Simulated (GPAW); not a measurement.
Crystal: HfB.

```
Hf B
1.0
     0.00000    2.31000    2.31000
     2.31000    0.00000    2.31000
     2.31000    2.31000    0.00000
Hf B
1 1
Cartesian
  2.3100 2.3100 2.3100
  0.0000 0.0000 0.0000
```

| Property | Result |
| --- | --- |
| Program | GPAW 26.7.0 |
| Task | relaxation of cell and atoms |
| Functional | RPBE |
| Potentials or basis | the program's PAW data sets (release 1.2.1) made for this functional |
| Cutoff | 800 eV |
| Basis | pw |
| k mesh | 10 × 10 × 10 |
| Occupations | fermi-dirac, width 0.05 eV |
| Spin | no spin polarisation |

At the start: pressure 36.1 GPa; volume 12.33 Å³/atom.

Problem. How do energy, volume and symmetry change on relaxing?

Solution. Over 4 steps the energy falls by 214.8 meV/atom and the volume is 14.48 Å³/atom (+17.4 %); space group Fm-3m (No. 225, to 0.05 Å).

Step by step:
```csv
step,energy change (eV),largest force (eV/Å),pressure (GPa),volume (Å³)
1,0.0000,0.0000,36.10,24.65
2,-0.2631,0.0000,20.35,26.16
3,-0.4265,0.0000,2.30,28.59
4,-0.4296,0.0000,0.20,28.95
```

Final structure:
```xyz
2
Lattice="0.0000 2.4371 2.4371 2.4371 0.0000 2.4371 2.4371 2.4371 0.0000" Properties=species:S:1:pos:R:3 pbc="T T T"
Hf    2.4371    2.4371    2.4371
B     0.0000    0.0000    0.0000
```

Caveat: the real-space grid changes only in steps as the cell moves; the volume moved by over 15 % at a fixed basis, so the end points are rough.

Cost: the RPBE cell relaxation behind this (2 atoms in its input) took 79 s of wall time on one thread of Arm Neoverse V2. The host was shared with other jobs, which can slow a run.
